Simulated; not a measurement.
# GaBN (doublet): correlated methods under varied settings at distance N2–Ga3 = 2.650 Å

Aim: run GaBN (doublet) at one geometry under a spread of methods and options, and see what each costs and gives.

The runs use an electronic-structure code, Gaussian basis; the settings change from run to run.

30 further runs of the same task are left out: 1 for a known fault of the program, 1 for a mislabelled method, 25 that didn't finish, 3 set aside as unsound or not needed.

**1. The system**

The geometry derives from a PBE0/def2-TZVP stationary point (not a proven minimum). One bond is set to the value named and the two fragments are kept rigid. No spin-orbit coupling is included. The filled d shell of Ga may be among the frozen orbitals whatever the setting's name suggests; the logs give the count.

3 atoms, charge 0, spin multiplicity 2.

Atoms are counted from 1 here; the program's logs count them from 0.

Bond lengths: B1–N2 1.262 Å.

**2. HF/cc-pVDZ**

in.yaml

```yaml
crystal:
  periodic: [false, false, false]
  atoms:
    - {symbol: B, position_ang: [0.000000, 0.000000, -1.724667]}
    - {symbol: N, position_ang: [0.000000, 0.000000, -0.462667]}
    - {symbol: Ga, position_ang: [0.000000, 0.000000, 2.187333]}
basis:
  gaussian: {orbitals: cc-pVDZ}
magnetization: {spin_polarized: true, initial_magnetization: 1}
hamiltonian: {xc: hf}
scf: {lower_state_search: light}
output: {forces: true, orbitals: {seedname: orbitals}}
```

Launch:

```
dft run in.yaml --threads 1 --pin off --events-out ev --progress --plain --max-ram 2393MiB
```

The log of the run:

```text
Functional definition: HF
  name "HF"
  cite "Fock, Z. Phys. 61, 126 (1930) doi:10.1007/BF01340294"
  parent pbe
  exchange = exact_x
  correlation = 0
593 factors; integrals over basis functions are off by at most 1.2e-3 eV
mean field evaluation 1: about -54478.3904 eV, gradient 3.0e1 eV
mean field evaluation 2: about -54478.4928 eV, gradient 3.0e1 eV
mean field evaluation 4: about -54483.7323 eV, gradient 3.9e0 eV
mean field evaluation 8: about -54484.2306 eV, gradient 7.6e-1 eV
mean field evaluation 16: about -54484.3200 eV, gradient 4.6e-4 eV
mean field evaluation 32: about -54483.9982 eV, gradient 2.2e0 eV
mean field evaluation 64: about -54481.9660 eV, gradient 2.0e0 eV
mean field evaluation 96: about -54481.8205 eV, gradient 2.4e0 eV
mean field evaluation 128: about -54481.1492 eV, gradient 1.7e1 eV
mean field evaluation 160: about -54482.2637 eV, gradient 1.5e0 eV
mean field evaluation 192: about -54482.2728 eV, gradient 6.2e-1 eV
mean field evaluation 224: about -54480.6234 eV, gradient 4.4e0 eV
mean field evaluation 256: about -54484.1612 eV, gradient 1.7e0 eV
mean field -54484.32002459 eV, -2002.2618301053 hartree, gradient 2.0e-5 eV, S^2 0.952297; 1 other end points of the search recorded, 0 dependent functions left out
the calculation of the forces begins
reference -54484.32002459 eV, -2002.2618301053 hartree; 22, 21 occupied and 33, 34 virtual orbitals, 593 factors
Total energy: -54484.32002459 eV, -2002.2618301053 hartree
Atom 0 at     0.000000     0.000000    -1.724667 Å, force    -0.000000     0.000000     0.471493 eV/Å
Atom 1 at     0.000000     0.000000    -0.462667 Å, force     0.000000     0.000000     2.320755 eV/Å
Atom 2 at     0.000000     0.000000     2.187333 Å, force    -0.000000     0.000000    -2.792248 eV/Å
Dipole moment:     0.000000    -0.000000     1.439154 e Å
```

It took 3.6 s on 1 thread of Arm Neoverse V1, shared host.

From the report: ⟨S²⟩ of the determinant 0.952 (pure doublet: 0.75).

**3. CASSCF(5,4)/cc-pVDZ**

in.yaml

```yaml
crystal:
  periodic: [false, false, false]
  atoms:
    - {symbol: B, position_ang: [0.000000, 0.000000, -1.724667]}
    - {symbol: N, position_ang: [0.000000, 0.000000, -0.462667]}
    - {symbol: Ga, position_ang: [0.000000, 0.000000, 2.187333]}
basis:
  gaussian: {orbitals: cc-pVDZ, point_charges: [{charge: 0.50, position_ang: [2.854, 0.442, -0.034]}]}
magnetization: {spin_polarized: false, initial_magnetization: 1}
correlation: {active_space: {window: {electrons: 5, orbitals: 4}}}
scf: {lower_state_search: off}
```

The command is unchanged.

The log of the run:

```text
Functional definition: HF
  name "HF"
  cite "Fock, Z. Phys. 61, 126 (1930) doi:10.1007/BF01340294"
  parent pbe
  exchange = exact_x
  correlation = 0
these checks for a lower state are left out or cut short: stability, starts, cluster_reference, orbital_swaps, neighbouring_geometries, increment
593 factors; integrals over basis functions are off by at most 1.2e-3 eV
mean field evaluation 1: about -54478.5670 eV, gradient 4.2e1 eV
mean field evaluation 2: about -54478.6678 eV, gradient 4.2e1 eV
mean field evaluation 4: about -54484.0453 eV, gradient 7.2e0 eV
mean field evaluation 8: about -54484.4887 eV, gradient 9.0e-1 eV
mean field -54484.49568737 eV, -2002.2682855933 hartree, gradient 7.8e-6 eV, S^2 0.750000; 0 other end points of the search recorded, 0 dependent functions left out
reference -54484.49568737 eV, -2002.2682855933 hartree; 22, 21 occupied and 33, 34 virtual orbitals, 593 factors
state -54485.22557750 eV, -2002.2951085608 hartree
Total energy: -54485.22557750 eV, -2002.2951085608 hartree
Checks for a lower state left out: stability, starts, cluster_reference, orbital_swaps, neighbouring_geometries, increment
```

Wall time 2.4 s (1 thread of Arm Neoverse V1, shared host).

From the report: 24 determinants; active occupations 1.99, 1.93, 1.00, 0.07.

**4. CASSCF(5,3)/cc-pVDZ**

in.yaml

```yaml
crystal:
  periodic: [false, false, false]
  atoms:
    - {symbol: B, position_ang: [0.000000, 0.000000, -1.724667]}
    - {symbol: N, position_ang: [0.000000, 0.000000, -0.462667]}
    - {symbol: Ga, position_ang: [0.000000, 0.000000, 2.187333]}
basis:
  gaussian: {orbitals: cc-pVDZ}
magnetization: {spin_polarized: false, initial_magnetization: 1}
correlation: {active_space: {window: {electrons: 5, orbitals: 3}, states: [{multiplicity: 2, weights: [1, 1]}], root: 1}}
```

Same command.

The log of the run:

```text
Functional definition: HF
  name "HF"
  cite "Fock, Z. Phys. 61, 126 (1930) doi:10.1007/BF01340294"
  parent pbe
  exchange = exact_x
  correlation = 0
1039 factors; integrals over basis functions are off by at most 2.2e-7 eV
mean field evaluation 1: about -54478.4489 eV, gradient 4.1e1 eV
mean field evaluation 2: about -54478.5320 eV, gradient 4.1e1 eV
mean field evaluation 4: about -54483.6511 eV, gradient 7.3e0 eV
mean field evaluation 8: about -54484.1107 eV, gradient 9.1e-1 eV
mean field evaluation 16: about -54480.1687 eV, gradient 2.8e1 eV
mean field evaluation 32: about -54482.9125 eV, gradient 8.6e-1 eV
mean field evaluation 64: about -54471.6890 eV, gradient 4.4e1 eV
mean field -54484.11807920 eV, -2002.2544087489 hartree, gradient 4.6e-6 eV, S^2 0.750000; 8 other end points of the search recorded, 0 dependent functions left out
reference -54484.11807920 eV, -2002.2544087489 hartree; 22, 21 occupied and 33, 34 virtual orbitals, 1039 factors
state -54483.51164112 eV, -2002.2321225606 hartree
state -54482.30131711 eV, -2002.1876439736 hartree
Total energy: -54482.30131711 eV, -2002.1876439736 hartree
```

It took 12 s on 1 thread of Arm Neoverse V1, shared host.

From the report: 3 determinants; active occupations (of the averaged states) 2.00, 1.50, 1.50.

**5. BCCD(T)/6-31G***

in.yaml

```yaml
crystal:
  periodic: [false, false, false]
  atoms:
    - {symbol: B, position_ang: [0.000000, 0.000000, -1.724667]}
    - {symbol: N, position_ang: [0.000000, 0.000000, -0.462667]}
    - {symbol: Ga, position_ang: [0.000000, 0.000000, 2.187333]}
basis:
  gaussian: {orbitals: "6-31G*"}
magnetization: {spin_polarized: false, initial_magnetization: 1}
hamiltonian: {xc: {name: r2SCAN}}
correlation: {method: bccd_t, electrons: outside_noble_gas}
accuracy: high
```

The command is unchanged.

The log of the run (excerpt; [...] marks lines left out):

```text
Functional definition: r2SCAN
  name "r2SCAN"
  cite "Furness, Kaplan, Ning, Perdew & Sun, J. Phys. Chem. Lett. 11, 8208 (2020) doi:10.1021/acs.jpclett.0c02405"
  cite "Furness, Kaplan, Ning, Perdew & Sun, J. Phys. Chem. Lett. 11, 9248 (2020) doi:10.1021/acs.jpclett.0c03077"
  parent r2scan
[...]
1101 factors; integrals over basis functions are off by at most 7.4e-9 eV
[...]
mean field -54531.59214129 eV, -2003.9990483518 hartree, gradient 1.6e-8 eV, S^2 0.750000; 0 other end points of the search recorded, 0 dependent functions left out
[...]
16 core orbitals not correlated: weight in the atoms' cores, before any rotation towards them, 0.999 or more for the frozen orbitals, at most 0.000 for the correlated occupied ones
reference -54476.17313354 eV, -2001.9624373812 hartree; 6, 5 occupied and 43, 44 virtual orbitals, 1101 factors
second order -8.08917060 eV of doubles, -0.45676442 eV of singles
cycle   1  -7.70003582 eV  change    8.3e-1 eV  update   1.7e-1
[...]
cycle  29  -8.36602074 eV  change   6.5e-10 eV  update   1.0e-9
perturbative correction -0.43652959 eV, -0.0160421666 hartree
Total energy: -54484.97568387 eV, -2002.2859251394 hartree
```

It took 22 s on 1 thread of Arm Neoverse V1, shared host; peak memory 0.37 GiB.

From the report: correlation -8.8026 eV; largest double amplitude 0.08.

**6. All runs side by side**

Where basis and cores are those of an earlier RCCSDT(Q)/cc-pVDZ run (-54492.4021 eV), and the state is the same kind, the miss against it is given.

```
                                             level         correlated  functions  energy (eV)  from RCCSDT(Q) (meV)   time
                                        HF/cc-pVDZ                            55  -54484.3200                8082.0  3.6 s
       CASSCF(5,4)/cc-pVDZ (beside a point charge)                            55  -54485.2256                        2.4 s
CASSCF(5,3)/cc-pVDZ (excited root 1 of an average)                            55  -54482.3013                         12 s
               BCCD(T)/6-31G* (on r2SCAN orbitals)  outside noble gas         65  -54484.9757                         22 s
```

**7. What came out**

| quantity | value |
| --- | --- |
| runs | 4 |
| quickest | CASSCF(5,4)/cc-pVDZ (beside a point charge), 2.4 s |
| slowest | BCCD(T)/6-31G* (on r2SCAN orbitals), 22 s |

Total energies in different bases, with other cores or another treatment of relativity can't be set against each other. BCCD(T)/6-31G* (on r2SCAN orbitals) took 9 times as long as CASSCF(5,4)/cc-pVDZ (beside a point charge); the jobs differ in more than the method. Hartree-Fock, CASSCF and CASCI lack dynamic correlation by design.
